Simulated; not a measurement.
# SnPdS4: one candidate of a structure search, part 2 of 2

Aim: relax a trial structure of SnPdS4 and see where it ends.

DFT PBE, scalar-relativistic, plane waves, PAW. The steps go on from the part before.

## Step 5: Spin check on a coarse mesh

input.yaml

```yaml
crystal:
  lattice:
    - [0.0, 3.8549618472, 3.8549618472]
    - [3.8549618472, 0.0, 3.8549618472]
    - [3.8549618472, 3.8549618472, 0.0]
  atoms:
    - { symbol: Sn, position: [0.25, 0.25, 0.25] }
    - { symbol: Pd, position: [0.0, 0.0, 0.0], spin: 1.0 }
    - { symbol: S, position: [0.6259418069, 0.6259418069, 0.6259418069] }
    - { symbol: S, position: [0.6259418069, 0.6259418069, 0.1221745792] }
    - { symbol: S, position: [0.6259418069, 0.1221745792, 0.6259418069] }
    - { symbol: S, position: [0.1221745792, 0.6259418069, 0.6259418069] }
basis:
  ecutwfc: 420
kpoints:
  mp_grid: { grid: [4, 4, 4] }
hamiltonian:
  xc: pbe
scf:
  occupations: { method: gaussian, width: 0.1 }
  lower_state_search: "off"
output:
  forces: true
  stress: true
  eigenvalues: true
  populations: true
magnetization:
  spin_polarized: true
```

Started as:

```
$ dft run input.yaml --threads 1 --pin off --max-ram 2560MiB --backend cpu --events-out ev --progress --plain --runs-dir out
```

What it wrote (excerpt; [...] marks lines left out):

```text
[...]
SCF converged after 19 iterations
Magnetization: 1.2365 μB (28.6183 up, 27.3817 down)
Absolute magnetization: 1.2579 μB (∫|ρ↑−ρ↓|, with the PAW one-centre terms)
Spin contamination: 0.0055 ħ² per cell (⟨S²⟩ above its minimum at these occupations)
[...]
        0.000000      -0.000000      -0.082647
  P = ⅓ Tr σ = -0.0826 GPa (-0.826 kbar)
--- Band table (eV; the first three rows and the last of 16) ---
[...]
--- Löwdin populations: 6 sites ---
  site symbol       q [e]    m [muB]
     0     Sn     13.6428    -0.0195
     1     Pd     17.4509     0.1342
     2      S      6.1253     0.2765
     3      S      6.1253     0.2765
     4      S      6.1253     0.2765
     5      S      6.1253     0.2765
  spilling = 0.007238 (of n_electrons = 56.000000)
```

Run time: 13 s. Hardware: 1 thread of Intel Xeon Platinum 8259CL at 2.50GHz (Skylake/Cascade Lake), shared host; peak memory 0.44 GiB.

By site:

| atom | moment in the atom's sphere (μB) | Löwdin electrons |
| --- | --- | --- |
| Sn1 | 0.00 | 13.64 |
| Pd2 | 0.15 | 17.45 |
| S3 | 0.23 | 6.13 |
| S4 | 0.23 | 6.13 |
| S5 | 0.23 | 6.13 |
| S6 | 0.23 | 6.13 |

The Löwdin counts miss 0.41 of the 56 electrons, which the atomic orbitals do not span, so they are no charges.

The same cell is solved with trial moments on Pd. The largest site moment that stays is 0.23 μB and the cell's total 1.24 μB. The workflow keeps spin only above 0.25 μB on a site, so the next run goes without spin, although a moment survived, so a magnetic state may lie a little lower.

## Step 6: Final relaxation

The end of the coarse run is made exact in the group found at a tolerance of 0.06 Å and reduced to its primitive cell.

input.yaml: that of step 5 with these lines changed.

```diff
@@ -7,3 +7,3 @@
     - { symbol: Sn, position: [0.25, 0.25, 0.25] }
-    - { symbol: Pd, position: [0.0, 0.0, 0.0], spin: 1.0 }
+    - { symbol: Pd, position: [0.0, 0.0, 0.0] }
     - { symbol: S, position: [0.6259418069, 0.6259418069, 0.6259418069] }
@@ -15,3 +15,3 @@
 kpoints:
-  mp_grid: { grid: [4, 4, 4] }
+  mp_grid: { grid: [8, 8, 8] }
 hamiltonian:
@@ -20,3 +20,2 @@
   occupations: { method: gaussian, width: 0.1 }
-  lower_state_search: "off"
 output:
@@ -25,4 +24,6 @@
   eigenvalues: true
-  populations: true
-magnetization:
-  spin_polarized: true
+relax:
+  adjacent_minimum: "off"
+  f_tol: 0.01
+  max_steps: 80
+  cell: { stress_tol: 0.05 }
```

Started as:

```
$ dft run input.yaml --threads 1 --pin off --max-ram 2560MiB --backend cpu --events-out ev --progress --plain --runs-dir out
```

What it wrote:

```text
Warning: RAYON_NUM_THREADS=1 ignored (pool sized by the plan → 1); use --threads N
[... 10 set-up lines as earlier in the session ...]
Crystal: 6 atoms, lattice volume = 114.575 Å³
Basis set: ecut = 420 eV, 2229 PW (Γ), exchange–correlation on 80×80×80 points (8 copies of the dense FFT grid, shifted against one another)
Bands: 34, of which v1, the nominal top of the filled ones, is band 28 counted from 1 (27 counted from 0)
[... 1 set-up line as earlier in the session ...]
Space group: F-43m (ITA 216), of the structure as read, at distance tolerance 4.9e-5 Å
k-points: 29 of 512 (time reversal used)
[... 10 set-up lines as earlier in the session ...]
SCF iter   1: F=—  HF=-16600.907526 eV  |F-HF|=—  |Δ(HF+E_count)|=         —  Δρ=6.99e-3  dr2=7.73e-2  ethr=1.77e-3  ⟨swp⟩=6.7  Hψ=4084  notcnv=0
preconditioner: auto → Kerker (q_TF=auto, 2.421 Å⁻¹)  [metal: Δε(μ)=0.016 eV  Ē_g=10.114 eV  σ=0.100 eV  W_gap=0.09  n_scr=26 (ndim 8)  ℏωp=24.0 eV  f_vac=0.000  D(μ)=7.25/eV (n_scr^D=64)]
SCF iter   2: F=—  HF=-16600.896637 eV  |F-HF|=—  |Δ(HF+E_count)|=   1.09e-2  Δρ=3.11e-3  dr2=2.10e-2  ethr=1.38e-4  ⟨swp⟩=1.1  Hψ=1223  notcnv=0
SCF iter   3: F=—  HF=-16600.892364 eV  |F-HF|=—  |Δ(HF+E_count)|=   4.27e-3  Δρ=8.87e-4  dr2=2.79e-3  ethr=3.75e-5  ⟨swp⟩=2.3  Hψ=1271  notcnv=0
SCF iter   4: F=—  HF=-16600.891653 eV  |F-HF|=—  |Δ(HF+E_count)|=   7.11e-4  Δρ=2.11e-4  dr2=1.01e-4  ethr=4.98e-6  ⟨swp⟩=2.0  Hψ=1297  notcnv=0
SCF iter   5: F=—  HF=-16600.891626 eV  |F-HF|=—  |Δ(HF+E_count)|=   2.70e-5  Δρ=3.81e-5  dr2=1.78e-6  ethr=1.81e-7  ⟨swp⟩=2.1  Hψ=1413  notcnv=0
SCF iter   6: F=—  HF=-16600.891661 eV  |F-HF|=—  |Δ(HF+E_count)|=   3.51e-5  Δρ=7.79e-6  dr2=9.15e-8  ethr=1.79e-10  ⟨swp⟩=7.6  Hψ=5339  notcnv=0
SCF iter   7: F=-16600.891661 eV  HF=-16600.891661 eV  |F-HF|=5.55e-9  |Δ(HF+E_count)|=   7.00e-9  Δρ=2.55e-6  dr2=1.11e-8  ethr=1.63e-10  ⟨swp⟩=3.0  Hψ=3612  notcnv=0
SCF 1 converged in 7 iterations: F = -16600.891661 eV  dr2 = 1.11e-8
relax step   1: F+E_penalty+E_count = -16600.89166145 eV  Δ(F+E_penalty+E_count) = +0.000e0 eV  max|allowed force component| = 7.159e-3 eV/Å  Δτ_max = 0.0000 Å  P = -1.359 GPa  Ω = 114.575 Å³  (7 SCF iters, dr2 threshold 1.00e-7 eV, accepted)
Crystal: 6 atoms, lattice volume = 111.955 Å³
Basis set: ecut = 420 eV, 2133 PW (Γ), exchange–correlation on 80×80×80 points (8 copies of the dense FFT grid, shifted against one another)
[... 2 set-up lines as earlier in the session ...]
iter 1 solved again at ethr=1.49e-5 eV; its pass at ethr=3.10e-3 eV (dr2=8.34e-3 eV) is discarded
SCF iter   1: F=—  HF=-16600.903870 eV  |F-HF|=—  |Δ(HF+E_count)|=         —  Δρ=1.87e-3  dr2=8.41e-3  ethr=1.49e-5  ⟨swp⟩=1.0  Hψ=4674  notcnv=0
preconditioner: auto → Kerker (q_TF=auto, 2.431 Å⁻¹)  [metal: Δε(μ)=0.018 eV  Ē_g=10.239 eV  σ=0.100 eV  W_gap=0.10  n_scr=26 (ndim 8)  ℏωp=24.3 eV  f_vac=0.000  D(μ)=6.92/eV (n_scr^D=64)]
SCF iter   2: F=—  HF=-16600.903000 eV  |F-HF|=—  |Δ(HF+E_count)|=   8.70e-4  Δρ=8.55e-4  dr2=2.29e-3  ethr=1.49e-5  ⟨swp⟩=1.0  Hψ=986  notcnv=0
SCF iter   3: F=—  HF=-16600.902582 eV  |F-HF|=—  |Δ(HF+E_count)|=   4.19e-4  Δρ=2.34e-4  dr2=2.12e-4  ethr=4.09e-6  ⟨swp⟩=1.3  Hψ=1012  notcnv=0
SCF iter   4: F=—  HF=-16600.902559 eV  |F-HF|=—  |Δ(HF+E_count)|=   2.26e-5  Δρ=5.68e-5  dr2=4.77e-6  ethr=3.78e-7  ⟨swp⟩=2.0  Hψ=1364  notcnv=0
iter 5 did not close the SCF: its close was put off for the readings that it lacked (scf_convergence_deferred on its scf_iter line)
SCF iter   5: F=-16600.902558 eV  HF=-16600.902558 eV  |F-HF|=1.20e-8  |Δ(HF+E_count)|=   6.74e-7  Δρ=9.64e-6  dr2=1.15e-7  ethr=8.53e-9  ⟨swp⟩=2.6  Hψ=1648  notcnv=0
SCF iter   6: F=-16600.902558 eV  HF=-16600.902558 eV  |F-HF|=2.50e-9  |Δ(HF+E_count)|=   2.03e-8  Δρ=2.47e-6  dr2=7.68e-9  ethr=2.06e-10  ⟨swp⟩=2.2  Hψ=3358  notcnv=0
SCF 2 converged in 6 iterations: F = -16600.902558 eV  dr2 = 7.68e-9
relax step   2: F+E_penalty+E_count = -16600.90255848 eV  Δ(F+E_penalty+E_count) = -1.090e-2 eV  max|allowed force component| = 1.701e-2 eV/Å  Δτ_max = 0.0005 Å  P = +0.093 GPa  Ω = 111.955 Å³  energy of the carried Pulay correction = +3.378e-4 eV  (6 SCF iters, dr2 threshold 6.00e-7 eV, accepted)
Crystal: 6 atoms, lattice volume = 112.113 Å³
iter 1 solved again at ethr=3.63e-8 eV; its pass at ethr=3.10e-3 eV (dr2=2.03e-5 eV) is discarded
SCF iter   1: F=—  HF=-16600.902695 eV  |F-HF|=—  |Δ(HF+E_count)|=         —  Δρ=1.04e-4  dr2=2.19e-5  ethr=3.63e-8  ⟨swp⟩=2.0  Hψ=4590  notcnv=0
preconditioner: auto → Kerker (q_TF=auto, 2.430 Å⁻¹)  [metal: Δε(μ)=0.017 eV  Ē_g=10.229 eV  σ=0.100 eV  W_gap=0.10  n_scr=26 (ndim 8)  ℏωp=24.3 eV  f_vac=0.000  D(μ)=6.94/eV (n_scr^D=64)]
SCF iter   2: F=—  HF=-16600.902726 eV  |F-HF|=—  |Δ(HF+E_count)|=   3.06e-5  Δρ=5.27e-5  dr2=6.65e-6  ethr=3.63e-8  ⟨swp⟩=1.0  Hψ=986  notcnv=0
SCF iter   3: F=—  HF=-16600.902724 eV  |F-HF|=—  |Δ(HF+E_count)|=   1.39e-6  Δρ=1.62e-5  dr2=7.27e-7  ethr=1.19e-8  ⟨swp⟩=1.7  Hψ=1167  notcnv=0
SCF iter   4: F=—  HF=-16600.902724 eV  |F-HF|=—  |Δ(HF+E_count)|=   1.71e-7  Δρ=4.73e-6  dr2=3.12e-8  ethr=1.30e-9  ⟨swp⟩=2.2  Hψ=1318  notcnv=0
iter 5 did not close the SCF: its close was put off for the readings that it lacked (scf_convergence_deferred on its scf_iter line)
SCF iter   5: F=-16600.902724 eV  HF=-16600.902724 eV  |F-HF|=2.07e-10  |Δ(HF+E_count)|=   5.43e-9  Δρ=7.74e-7  dr2=5.72e-10  ethr=5.57e-11  ⟨swp⟩=2.3  Hψ=1614  notcnv=0
SCF iter   6: F=-16600.902724 eV  HF=-16600.902724 eV  |F-HF|=4.00e-11  |Δ(HF+E_count)|=  4.73e-11  Δρ=2.60e-7  dr2=9.81e-11  ethr=1.02e-12  ⟨swp⟩=1.5  Hψ=2844  notcnv=0
SCF 3 converged in 6 iterations: F = -16600.902724 eV  dr2 = 9.81e-11
relax step   3: F+E_penalty+E_count = -16600.90272397 eV  Δ(F+E_penalty+E_count) = -1.655e-4 eV  max|allowed force component| = 8.599e-3 eV/Å  Δτ_max = 0.0016 Å  P = -0.005 GPa  Ω = 112.113 Å³  energy of the carried Pulay correction = +3.173e-4 eV  (6 SCF iters, dr2 threshold 2.15e-8 eV, accepted)
[... 1 set-up line as earlier in the session ...]
iter 1 solved again at ethr=1.45e-7 eV; its pass at ethr=3.10e-3 eV (dr2=8.14e-5 eV) is discarded
SCF iter   1: F=—  HF=-16600.902360 eV  |F-HF|=—  |Δ(HF+E_count)|=         —  Δρ=2.47e-5  dr2=1.15e-7  ethr=1.45e-7  ⟨swp⟩=3.5  Hψ=6674  notcnv=0
preconditioner: auto → Kerker (q_TF=auto, 2.430 Å⁻¹)  [metal: Δε(μ)=0.017 eV  Ē_g=10.230 eV  σ=0.100 eV  W_gap=0.10  n_scr=26 (ndim 8)  ℏωp=24.3 eV  f_vac=0.000  D(μ)=6.94/eV (n_scr^D=64)]
SCF iter   2: F=—  HF=-16600.902390 eV  |F-HF|=—  |Δ(HF+E_count)|=   3.04e-5  Δρ=1.24e-5  dr2=3.68e-8  ethr=2.05e-10  ⟨swp⟩=2.4  Hψ=1811  notcnv=0
SCF iter   3: F=—  HF=-16600.902390 eV  |F-HF|=—  |Δ(HF+E_count)|=   3.33e-8  Δρ=2.45e-6  dr2=2.35e-9  ethr=6.56e-11  ⟨swp⟩=2.1  Hψ=1715  notcnv=0
SCF iter   4: F=—  HF=-16600.902390 eV  |F-HF|=—  |Δ(HF+E_count)|=   1.43e-9  Δρ=2.10e-7  dr2=7.92e-11  ethr=4.20e-12  ⟨swp⟩=2.0  Hψ=1372  notcnv=0
iter 5 did not close the SCF: its close was put off for the readings that it lacked (scf_convergence_deferred on its scf_iter line)
SCF iter   5: F=-16600.902390 eV  HF=-16600.902390 eV  |F-HF|=1.09e-11  |Δ(HF+E_count)|=  1.46e-11  Δρ=5.06e-8  dr2=8.22e-12  ethr=1.00e-12  ⟨swp⟩=1.0  Hψ=986  notcnv=0
iter 6 did not close the SCF: its close was put off for the readings that it lacked (scf_convergence_deferred on its scf_iter line)
SCF iter   6: F=-16600.902390 eV  HF=-16600.902390 eV  |F-HF|=0.00e0  |Δ(HF+E_count)|=  7.28e-12  Δρ=2.20e-8  dr2=4.92e-13  ethr=1.00e-12  ⟨swp⟩=1.0  Hψ=986  notcnv=0
iter 7 did not close the SCF: its close was put off for the readings that it lacked (scf_convergence_deferred on its scf_iter line)
SCF iter   7: F=-16600.902390 eV  HF=-16600.902390 eV  |F-HF|=3.64e-12  |Δ(HF+E_count)|=    0.00e0  Δρ=5.93e-9  dr2=5.46e-14  ethr=1.00e-12  ⟨swp⟩=1.0  Hψ=986  notcnv=0
iter 8 did not close the SCF: its close was put off for the readings that it lacked (scf_convergence_deferred on its scf_iter line)
SCF iter   8: F=-16600.902390 eV  HF=-16600.902390 eV  |F-HF|=3.64e-12  |Δ(HF+E_count)|=  3.64e-12  Δρ=1.32e-9  dr2=2.60e-15  ethr=1.00e-12  ⟨swp⟩=1.0  Hψ=986  notcnv=0
SCF iter   9: F=-16600.902390 eV  HF=-16600.902390 eV  |F-HF|=0.00e0  |Δ(HF+E_count)|=  3.64e-12  Δρ=4.74e-10  dr2=1.93e-16  ethr=1.00e-12  ⟨swp⟩=1.1  Hψ=2091  notcnv=0
SCF 4 converged in 9 iterations: F = -16600.902390 eV  dr2 = 1.93e-16
relax step   4: F+E_penalty+E_count = -16600.90239030 eV  Δ(F+E_penalty+E_count) = +3.337e-4 eV  max|allowed force component| = 8.609e-3 eV/Å  Δτ_max = 0.0000 Å  P = -0.002 GPa  Ω = 112.113 Å³  stress off target by 2.43e-3 GPa  SCF on the basis re-selected at this cell (its energy is not comparable with the rows above)  (9 SCF iters)
basis re-selected at this cell: Δ(F+E_penalty+E_count) = +3.337e-4 eV, ΔP = +0.003 GPa vs the last step (what re-selecting the basis moved, of the pressure what is left beyond the Pulay correction that the steps carried, after the strain that the cell walked since its last selection, with what the two solves' SCF thresholds leave and, on support functions, any second-order correction that the steps lacked; it is no measure of the basis error at this ecutwfc). This SCF's stress stands 2.43e-3 GPa from its target on what of the cell is left free (relax.cell.stress_tol is 5.00e-2 GPa) and its largest allowed force component is 8.61e-3 eV/Å (relax.f_tol is 1.00e-2 eV/Å): within both
SCF converged after 9 iterations
Free energy (F): -16600.902390 eV
Harris-Foulkes:  -16600.902390 eV  (|F-HF|=0.00e0)
Internal energy: -16600.867713 eV  (E = F + TS)
E sigma→0 (E₀):  -16600.885052 eV
Entropy (-TS):   -0.034677 eV (-5.780 meV/atom)
Fermi energy:    10.396735 eV
--- Per-component energies (eV) ---
  E_band       = -296.300087
  E_kinetic    = 1118.225052
  E_local      = -3871.186152  (includes V_loc(G=0)·N_el)
  E_nonlocal   = 306.065291
  E_hartree    = 1751.332963
  E_xc         = -934.799062
  E_vxc        = -650.546981  (∫ρ·V_xc dr)
  E_paw        = -10285.798012  (= ΣΔE_a)
  E_vpaw       = -701.523414  (= ΣTr[D̂ρ^β])
  E_aug_tail   = 0.000192  (compensation charges beyond the density's cutoff)
  E_ewald      = -4684.707985
  E_smearing   = -0.034677  (= −TS)
  E_closure    = -0.000000  (closes the sum)
  Σ components = -16600.902390   (vs F -16600.902390, Δ=0.00e0)
--- Forces (eV/Å), atoms counted from 1 ---
  atom   1  Sn    -0.00000000     0.00000000     0.00000000
  atom   2  Pd     0.00000000     0.00000000    -0.00000000
  atom   3  S      0.00860854     0.00860854     0.00860854
  atom   4  S     -0.00860854    -0.00860854     0.00860854
  atom   5  S     -0.00860854     0.00860854    -0.00860854
  atom   6  S      0.00860854    -0.00860854    -0.00860854
  max |Σ_I F_I| component: 1.46e-16 eV/Å
--- Stress (GPa, compression-positive) ---
       -0.002427       0.000000       0.000000
        0.000000      -0.002427       0.000000
        0.000000       0.000000      -0.002427
  P = ⅓ Tr σ = -0.0024 GPa (-0.024 kbar)
--- Band table (eV; the first three rows and the last of 29) ---
  k-point 0: bands = ["-72.7767", "-38.5734", "-38.5734", "-38.5734", "-11.5949", "-11.5949", "-11.5949", "-11.5925", "-11.5925", "-5.6200", "-1.4187", "-1.4187", "-1.4187", "2.2467", "4.1254", "4.4283", "4.4283", "4.4283", "5.8773", "5.8773", "8.8890", "8.8890", "8.8890", "9.6168", "9.6168", "10.8356", "10.8356", "10.8356", "11.3106", "11.3106", "11.3106", "12.3748", "12.5685", "12.5685"]
  k-point 1: bands = ["-72.7767", "-38.5734", "-38.5734", "-38.5734", "-11.5950", "-11.5948", "-11.5948", "-11.5926", "-11.5926", "-5.5417", "-1.7121", "-1.4367", "-1.4367", "2.5311", "3.5939", "4.5213", "4.5213", "5.2076", "5.9024", "5.9024", "8.7025", "8.8102", "8.8102", "9.5261", "9.5261", "10.6247", "10.9630", "10.9630", "11.2073", "11.2073", "11.3195", "11.9482", "12.5273", "12.5273"]
  k-point 2: bands = ["-72.7767", "-38.5734", "-38.5734", "-38.5734", "-11.5951", "-11.5946", "-11.5946", "-11.5926", "-11.5926", "-5.3198", "-2.3466", "-1.4791", "-1.4791", "2.7285", "3.6693", "4.7197", "4.7197", "6.0603", "6.0603", "6.1310", "8.5338", "8.5734", "8.5734", "9.4211", "9.4211", "10.2338", "10.2766", "10.2766", "10.8881", "11.3413", "11.7432", "11.7432", "12.6833", "12.6833"]
  k-point 28: bands = ["-72.7767", "-38.5734", "-38.5734", "-38.5734", "-11.5956", "-11.5945", "-11.5937", "-11.5927", "-11.5925", "-4.1200", "-3.9757", "-1.8014", "-1.7527", "2.6751", "4.8240", "5.0868", "5.1323", "7.0746", "7.1799", "7.4234", "7.5289", "8.2951", "8.4737", "8.9935", "9.0945", "9.1935", "9.5576", "9.9154", "10.1261", "11.1244", "11.1654", "12.5921", "12.8287", "12.9494"]
--- Relaxed structure (3 steps of the walk, 3 accepted, 1 SCFs on fresh bases) ---
  F+E_penalty+E_count = -16600.90239030 eV   max|allowed force component| = 8.609e-3 eV/Å   (the final SCF, on the basis selected at the relaxed cell)
  cell:  # Å, volume = 112.1128 Å³
    - [-7.643058049343385e-33, 3.827146730046934, 3.827146730046934]
    - [3.827146730046934, -2.292917414803015e-33, 3.827146730046934]
    - [3.827146730046934, 3.827146730046934, -7.897826650988165e-33]
  atoms:
    - { symbol: Sn, position: [0.24999999999999997, 0.24999999999999997, 0.24999999999999997] }
    - { symbol: Pd, position: [1.1553104507918076e-18, 1.138904289269286e-18, 1.1717166123143288e-18] }
    - { symbol: S, position: [0.6260279943917779, 0.6260279943917779, 0.6260279943917779] }
    - { symbol: S, position: [0.6260279943917779, 0.6260279943917779, 0.12191601682466602] }
    - { symbol: S, position: [0.6260279943917779, 0.12191601682466602, 0.6260279943917779] }
    - { symbol: S, position: [0.12191601682466602, 0.6260279943917779, 0.6260279943917779] }
```

It took 43 s on 1 thread of Intel Xeon Platinum 8259CL at 2.50GHz (Skylake/Cascade Lake), shared host; peak memory 0.48 GiB.

Relaxation path:

```csv
step,E - E(step 1) (eV/cell),largest force component (eV/Å),pressure (GPa),volume (Å³)
1,0.0000,0.0072,-1.36,114.58
2,-0.0109,0.0170,0.09,111.96
3,-0.0111,0.0086,0.00,112.11
4,-0.0107,0.0086,0.00,112.11
```

Step 1 is the start. Step 4 repeats the geometry before it on a plane-wave basis chosen anew for that cell, so its energy need not be comparable with the rows above.

Lengths and angles in the start's conventional setting:

|  | before | after | change |
| --- | --- | --- | --- |
| a (Å) | 7.710 | 7.654 | -0.7 % |
| b (Å) | 7.710 | 7.654 | -0.7 % |
| c (Å) | 7.710 | 7.654 | -0.7 % |
| volume (Å³/atom) | 19.10 | 18.69 | -2.1 % |
| shortest distance (Å) | 2.705 | 2.684 | -0.8 % |
| space group (0.01 Å) | F-43m | F-43m | same |

The run keeps the 24 symmetry operations of the start, so it could not have lowered the symmetry.

## Step 7: Changing settings: mixing.algorithm msr1, mixing.beta 0.9

input.yaml

```yaml
crystal:
  lattice:
    - [0.0, 3.82714673, 3.82714673]
    - [3.82714673, 0.0, 3.82714673]
    - [3.82714673, 3.82714673, 0.0]
  atoms:
    - { symbol: Sn, position: [0.25, 0.25, 0.25] }
    - { symbol: Pd, position: [0.0, 0.0, 0.0] }
    - { symbol: S, position: [0.6260279944, 0.6260279944, 0.6260279944] }
    - { symbol: S, position: [0.6260279944, 0.6260279944, 0.1219160168] }
    - { symbol: S, position: [0.6260279944, 0.1219160168, 0.6260279944] }
    - { symbol: S, position: [0.1219160168, 0.6260279944, 0.6260279944] }
basis:
  ecutwfc: 420
kpoints:
  mp_grid: { grid: [8, 8, 8] }
hamiltonian:
  xc: pbe
scf:
  occupations: { method: gaussian, width: 0.1 }
  mixing: { algorithm: msr1, beta: 0.9 }
output:
  forces: true
  eigenvalues: true
  stress: true
```

Started as:

```
$ dft run input.yaml --threads 1 --pin off --max-ram 2560MiB --backend cpu --events-out ev --progress --plain --runs-dir out
```

What it wrote (excerpt; [...] marks lines left out):

```text
Warning: RAYON_NUM_THREADS=1 ignored (pool sized by the plan → 1); use --threads N
[...]
[... 5 set-up lines as earlier in the session ...]
[...]
Crystal: 6 atoms, lattice volume = 112.113 Å³
[...]
  atom   3  S      0.00860617     0.00860617     0.00860617
  atom   4  S     -0.00860617    -0.00860617     0.00860617
  atom   5  S     -0.00860617     0.00860617    -0.00860617
  atom   6  S      0.00860617    -0.00860617    -0.00860617
[...]
--- Stress (GPa, compression-positive) ---
       -0.002307      -0.000000       0.000000
       -0.000000      -0.002307      -0.000000
        0.000000      -0.000000      -0.002307
  P = ⅓ Tr σ = -0.0023 GPa (-0.023 kbar)
--- Band table (eV; the first three rows and the last of 29) ---
[...]
```

It took 9.2 s on 1 thread of Intel Xeon Platinum 8259CL at 2.50GHz (Skylake/Cascade Lake), shared host; peak memory 0.45 GiB.

| run | ending | energy change | pressure (GPa) | gap (eV) | force (eV/Å) | cycles | time |
| --- | --- | --- | --- | --- | --- | --- | --- |
| step 6 | converged | 0 | 0.0 | 0.00 | 0.01 | - | 43 s |
| variant | converged | 0.0 meV/atom | 0.0 | 0.00 | 0.01 | 7 | 9.2 s |

Same state: the changed mixing leaves the energy within 0.5 meV/atom.

## Step 8: What came out

This closing draws on all 2 parts. Changes of volume or cell count from the first structure of part 1.

| quantity | value |
| --- | --- |
| symmetry at the end (tolerance 0.05 Å) | space group F-43m (No. 216) |
| conventional cell | a = 7.654 Å, b = 7.654 Å, c = 7.654 Å, α = 90.00°, β = 90.00°, γ = 90.00° |
| volume | 18.69 Å³/atom |
| energy over the elements, grey Sn | +0.74 eV/atom |
| gap on the mesh | none (metal) |

The space group F-43m (No. 216) is kept, and the volume per atom shrinks by 13.3 % from the first guess. With a positive formation energy it can't be a ground state. No finished test with a distortion of lower symmetry is shown, so the end may be a saddle point. Other magnetic orders were not searched.
